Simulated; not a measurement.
# SiAsH3 (singlet): correlated methods under varied settings at a displaced geometry (v1)

Aim: run SiAsH3 (singlet) at one geometry under a spread of methods and options, and see what each costs and gives.

Method: the settings change from run to run; program: unnamed code, Gaussian basis.

12 further runs of the same task are left out: 6 that didn't finish, 6 set aside as unsound or not needed. Runs told in other sessions of the task aren't counted.

### Step 1. What is computed

The geometry is a PBE0/def2-TZVP stationary point (not a proven minimum) with its atoms shifted at random (size 0.040 Å). No spin-orbit coupling is included. The filled d shell of As may be among the frozen orbitals whatever the setting's name suggests.

5 atoms, charge 0, spin multiplicity 1.

Atoms are counted from 1 here; the program's logs count them from 0.

Bond lengths: Si1–As2 2.353 Å, Si1–H3 1.484 Å, As2–H4 1.556 Å, As2–H5 1.596 Å. Angles: As2–Si1–H3 87.0°, Si1–As2–H4 102.7°, Si1–As2–H5 102.2°, H4–As2–H5 93.3°.

As a file:

```mol
AsH3Si
  3D, bonds by distance, orders not assigned

  5  4  0  0  0  0  0  0  0  0999 V2000
   -0.0409    0.1073    1.7107 Si  0  0
    0.0404   -0.0233   -0.6370 As  0  0
    0.0755   -1.3722    1.7196 H   0  0
   -1.0522   -1.0837   -0.9586 H   0  0
   -0.8874    1.1985   -1.0757 H   0  0
  1  2  8  0
  1  3  8  0
  2  4  8  0
  2  5  8  0
M  END
```

### Step 2. NEVPT2(2,5)/cc-pVDZ

in.yaml reads:

```yaml
crystal:
  periodic: [false, false, false]
  atoms:
    - {symbol: Si, position_ang: [-0.040922, 0.107279, 1.710682]}
    - {symbol: As, position_ang: [0.040419, -0.023299, -0.637041]}
    - {symbol: H, position_ang: [0.075501, -1.372213, 1.719570]}
    - {symbol: H, position_ang: [-1.052240, -1.083710, -0.958564]}
    - {symbol: H, position_ang: [-0.887423, 1.198538, -1.075732]}
basis:
  gaussian: {orbitals: cc-pVDZ}
correlation: {method: sc_nevpt2, electrons: outside_noble_gas, active_space: {window: {electrons: 2, orbitals: 5}, states: [{multiplicity: 1, weights: [1, 0.5, 0.5, 0.5]}, {multiplicity: 3, weights: [1]}], root: 2}}
accuracy: high
```

On the command line:

```sh
> dft run in.yaml --threads 1 --pin off --events-out ev --progress --plain --max-ram 2393MiB
```

The program printed:

```text
Functional definition: HF
  name "HF"
  cite "Fock, Z. Phys. 61, 126 (1930) doi:10.1007/BF01340294"
  parent pbe
  exchange = exact_x
  correlation = 0
1319 factors; integrals over basis functions are off by at most 4.5e-9 eV
mean field evaluation 1: about -68702.2575 eV, gradient 9.7e0 eV
mean field evaluation 2: about -68702.2653 eV, gradient 9.7e0 eV
mean field evaluation 4: about -68702.9118 eV, gradient 1.1e0 eV
mean field evaluation 8: about -68702.9225 eV, gradient 5.7e-4 eV
mean field -68702.92250832 eV, -2524.7858336672 hartree, gradient 2.1e-8 eV, S^2 0.000000; 0 other end points of the search recorded, 0 dependent functions left out; unrestricted orbitals would lower it
reference -68702.92250832 eV, -2524.7858336672 hartree; 25, 25 occupied and 35, 35 virtual orbitals, 1319 factors
state -68703.30127556 eV, -2524.7997531068 hartree
state -68700.44450661 eV, -2524.6947687840 hartree
state -68697.44616174 eV, -2524.5845816425 hartree
state -68695.76636132 eV, -2524.5228501156 hartree
state -68703.30127556 eV, -2524.7997531068 hartree; corrected -68708.37255659 eV, -2524.9861192470 hartree
state -68700.44450661 eV, -2524.6947687840 hartree; corrected -68705.76079056 eV, -2524.8901386157 hartree
state -68697.44616174 eV, -2524.5845816425 hartree; corrected -68702.72377241 eV, -2524.7785302573 hartree
state -68695.76636132 eV, -2524.5228501156 hartree; corrected -68701.54231832 eV, -2524.7351126205 hartree
state -68702.03239755 eV, -2524.7531226998 hartree
state -68702.03239755 eV, -2524.7531226998 hartree; corrected -68707.02821511 eV, -2524.9367156091 hartree
Total energy: -68702.72377241 eV, -2524.7785302573 hartree
```

Wall time 10 s (1 thread of Arm Neoverse V2, shared host).

From the report: 25 determinants; active occupations (of the averaged states) 1.13, 0.71, 0.15, 0.01, 0.01.

### Step 3. CCSD(T)/cc-pVDZ

in.yaml, as its differences from that of step 2:

```diff
@@ -10,3 +10,6 @@
   gaussian: {orbitals: cc-pVDZ}
-correlation: {method: sc_nevpt2, electrons: outside_noble_gas, active_space: {window: {electrons: 2, orbitals: 5}, states: [{multiplicity: 1, weights: [1, 0.5, 0.5, 0.5]}, {multiplicity: 3, weights: [1]}], root: 2}}
-accuracy: high
+magnetization: {spin_polarized: false}
+hamiltonian: {xc: {name: B3LYP}}
+correlation: {method: ccsd_t, electrons: valence}
+scf: {lower_state_search: off}
+output: {forces: true}
```

Same command.

The program printed, shortened:

```text
Functional definition: B3LYP
  name "B3LYP"
  cite "Stephens, Devlin, Chabalowski & Frisch, J. Phys. Chem. 98, 11623 (1994) doi:10.1021/j100096a001"
  cite "Becke, Phys. Rev. A 38, 3098 (1988) doi:10.1103/PhysRevA.38.3098"
  cite "Lee, Yang & Parr, Phys. Rev. B 37, 785 (1988) doi:10.1103/PhysRevB.37.785"
  cite "Vosko, Wilk & Nusair, Can. J. Phys. 58, 1200 (1980) doi:10.1139/p80-159"
[...]
644 factors; integrals over basis functions are off by at most 1.3e-3 eV
[...]
mean field -68767.02429486 eV, -2527.1415308728 hartree, gradient 3.1e-6 eV, S^2 0.000000; 0 other end points of the search recorded, 0 dependent functions left out
14 core orbitals not correlated: weight in the atoms' cores, before any rotation towards them, 1.000 or more for the frozen orbitals, at most 0.000 for the correlated occupied ones
reference -68702.39930070 eV, -2524.7666061420 hartree; 11, 11 occupied and 35, 35 virtual orbitals, 644 factors
second order -6.28063321 eV of doubles, -0.34767249 eV of singles
cycle   1  -7.09235917 eV  change   -4.7e-1 eV  update   8.3e-2
[...]
cycle  11  -7.43294077 eV  change   -2.6e-6 eV  update   2.6e-6
perturbative correction -0.25900618 eV, -0.0095183016 hartree
[...]
Total energy: -68710.09124766 eV, -2525.0492799788 hartree
Atom 0 at    -0.040922     0.107279     1.710682 Å, force    -0.105476     0.752187     0.209554 eV/Å
Atom 1 at     0.040419    -0.023299    -0.637041 Å, force    -1.294005     0.579971    -0.971589 eV/Å
Atom 2 at     0.075501    -1.372213     1.719570 Å, force     0.066682    -0.842053     0.154957 eV/Å
Atom 3 at    -1.052240    -1.083710    -0.958564 Å, force     0.532094     0.325462     0.230218 eV/Å
Atom 4 at    -0.887423     1.198538    -1.075732 Å, force     0.800705    -0.815567     0.376859 eV/Å
Dipole moment:    -0.101995    -0.047587     0.020901 e Å
Checks for a lower state left out: starts, cluster_reference, orbital_swaps, neighbouring_geometries, increment
```

Run time: 6.5 s. Hardware: 1 thread of Arm Neoverse V2, shared host.

From the report: correlation -7.6919 eV; T1 0.013; largest double amplitude 0.08. The orbitals are Kohn-Sham ones, so correlation energy and T1 don't compare with those on Hartree-Fock orbitals.

### Step 4. CCSD(T) on RHF/cc-pVDZ

in.yaml, as its differences from that of step 3:

```diff
@@ -11,5 +11,3 @@
 magnetization: {spin_polarized: false}
-hamiltonian: {xc: {name: B3LYP}}
-correlation: {method: ccsd_t, electrons: valence}
-scf: {lower_state_search: off}
-output: {forces: true}
+correlation: {method: ccsd_t, electrons: valence, diis_vectors: 1}
+scf: {lower_state_search: full}
```

The command is unchanged.

The program printed, shortened:

```text
Functional definition: HF
  name "HF"
  cite "Fock, Z. Phys. 61, 126 (1930) doi:10.1007/BF01340294"
  parent pbe
[...]
644 factors; integrals over basis functions are off by at most 1.3e-3 eV
[...]
mean field -68702.92240413 eV, -2524.7858298384 hartree, gradient 1.8e-6 eV, S^2 0.000000; 0 other end points of the search recorded, 0 dependent functions left out; unrestricted orbitals would lower it
14 core orbitals not correlated: weight in the atoms' cores, before any rotation towards them, 1.000 or more for the frozen orbitals, at most 0.000 for the correlated occupied ones
reference -68702.92240413 eV, -2524.7858298384 hartree; 11, 11 occupied and 35, 35 virtual orbitals, 644 factors
second order -5.87200775 eV of doubles, -0.00000000 eV of singles
cycle   1  -6.62430660 eV  change   -7.5e-1 eV  update   8.6e-2
[...]
cycle  16  -7.00415531 eV  change   -2.0e-5 eV  update   2.2e-5
perturbative correction -0.23010603 eV, -0.0084562406 hartree
Total energy: -68710.15666547 eV, -2525.0516840390 hartree
```

Wall time 1.6 s (1 thread of Arm Neoverse V2, shared host).

From the report: correlation -7.2343 eV; T1 0.015; largest double amplitude 0.07.

### Step 5. BCCD on RHF/aug-cc-pVDZ

in.yaml, as its differences from that of step 4:

```diff
@@ -9,5 +9,5 @@
 basis:
-  gaussian: {orbitals: cc-pVDZ}
+  gaussian: {orbitals: aug-cc-pVDZ}
 magnetization: {spin_polarized: false}
-correlation: {method: ccsd_t, electrons: valence, diis_vectors: 1}
-scf: {lower_state_search: full}
+correlation: {method: bccd, electrons: outside_noble_gas, diis_vectors: 1}
+scf: {omitted_lower_state_checks: [cluster_reference]}
```

The command is unchanged.

The program printed, shortened:

```text
Functional definition: HF
  name "HF"
  cite "Fock, Z. Phys. 61, 126 (1930) doi:10.1007/BF01340294"
  parent pbe
[...]
955 factors; integrals over basis functions are off by at most 1.0e-3 eV
[...]
mean field -68703.01082962 eV, -2524.7890794153 hartree, gradient 2.0e-6 eV, S^2 0.000000; 0 other end points of the search recorded, 0 dependent functions left out; unrestricted orbitals would lower it
19 core orbitals not correlated: weight in the atoms' cores, before any rotation towards them, 1.000 or more for the frozen orbitals, at most 0.000 for the correlated occupied ones
reference -68703.01082962 eV, -2524.7890794153 hartree; 6, 6 occupied and 65, 65 virtual orbitals, 955 factors
second order -5.66009127 eV of doubles, -0.00000000 eV of singles
cycle   1  -6.48877044 eV  change   -8.3e-1 eV  update   8.8e-2
[...]
cycle  16  -6.82938846 eV  change   -1.1e-5 eV  update   1.4e-5
Total energy: -68709.84021808 eV, -2525.0400548119 hartree
Checks for a lower state left out: cluster_reference
```

Run time: 3.2 s. Hardware: 1 thread of Arm Neoverse V2, shared host; peak memory 0.29 GiB.

From the report: correlation -6.8294 eV; largest double amplitude 0.07.

### Step 6. CCSDT on RHF/cc-pVDZ

in.yaml, as its differences from that of step 5:

```diff
@@ -9,5 +9,5 @@
 basis:
-  gaussian: {orbitals: aug-cc-pVDZ}
+  gaussian: {orbitals: cc-pVDZ, fitting: {mean_field: def2-universal-jkfit}}
 magnetization: {spin_polarized: false}
-correlation: {method: bccd, electrons: outside_noble_gas, diis_vectors: 1}
-scf: {omitted_lower_state_checks: [cluster_reference]}
+correlation: {method: ccsdt, electrons: outside_noble_gas}
+scf: {lower_state_search: light}
```

Launched as before.

The program printed, shortened:

```text
Functional definition: HF
  name "HF"
  cite "Fock, Z. Phys. 61, 126 (1930) doi:10.1007/BF01340294"
  parent pbe
[...]
448 factors; integrals over basis functions are off by at most 4.1e-1 eV
[...]
mean field -68702.92160681 eV, -2524.7858005375 hartree, gradient 1.2e-6 eV, S^2 0.000000; 0 other end points of the search recorded, 0 dependent functions left out; unrestricted orbitals would lower it
[...]
19 core orbitals not correlated: weight in the atoms' cores, before any rotation towards them, 1.000 or more for the frozen orbitals, at most 0.000 for the correlated occupied ones
reference -68702.92160681 eV, -2524.7858005375 hartree; 6, 6 occupied and 35, 35 virtual orbitals, 448 factors
second order -5.34495211 eV of doubles, -0.00000000 eV of singles
cycle   1  -6.15316141 eV  change   -8.1e-1 eV  update   9.5e-2
[...]
cycle  17  -6.76366162 eV  change    1.4e-6 eV  update   1.2e-6
Total energy: -68709.68526843 eV, -2525.0343605174 hartree
```

Wall time 8 s (1 thread of Arm Neoverse V2, shared host).

From the report: correlation -6.7637 eV; T1 0.022; largest double amplitude 0.09.

### Step 7. The runs in one table

```tsv
level	correlated	functions	energy (eV)	time
NEVPT2(2,5)/cc-pVDZ (excited root 2 of an average)	outside noble gas	60	-68702.7238	10 s
CCSD(T)/cc-pVDZ (on B3LYP orbitals)	valence	60	-68710.0912	6.5 s
CCSD(T) on RHF/cc-pVDZ	valence	60	-68710.1567	1.6 s
BCCD on RHF/aug-cc-pVDZ	outside noble gas	90	-68709.8402	3.2 s
CCSDT on RHF/cc-pVDZ	outside noble gas	60	-68709.6853	8 s
```

### Step 8. Summary of results

```
quantity                                                     value
    runs                                                         5
quickest                             CCSD(T) on RHF/cc-pVDZ, 1.6 s
 slowest  NEVPT2(2,5)/cc-pVDZ (excited root 2 of an average), 10 s
```

**Reading.** Total energies in different bases, with other cores or another treatment of relativity can't be set against each other. «valence» and «outside noble gas» are the program's key words; the logs give how many orbitals each freezes, and for Ga to Kr the 3d shell needn't follow the word's plain sense. NEVPT2(2,5)/cc-pVDZ (excited root 2 of an average) took 6 times as long as CCSD(T) on RHF/cc-pVDZ; the jobs differ in more than the method.
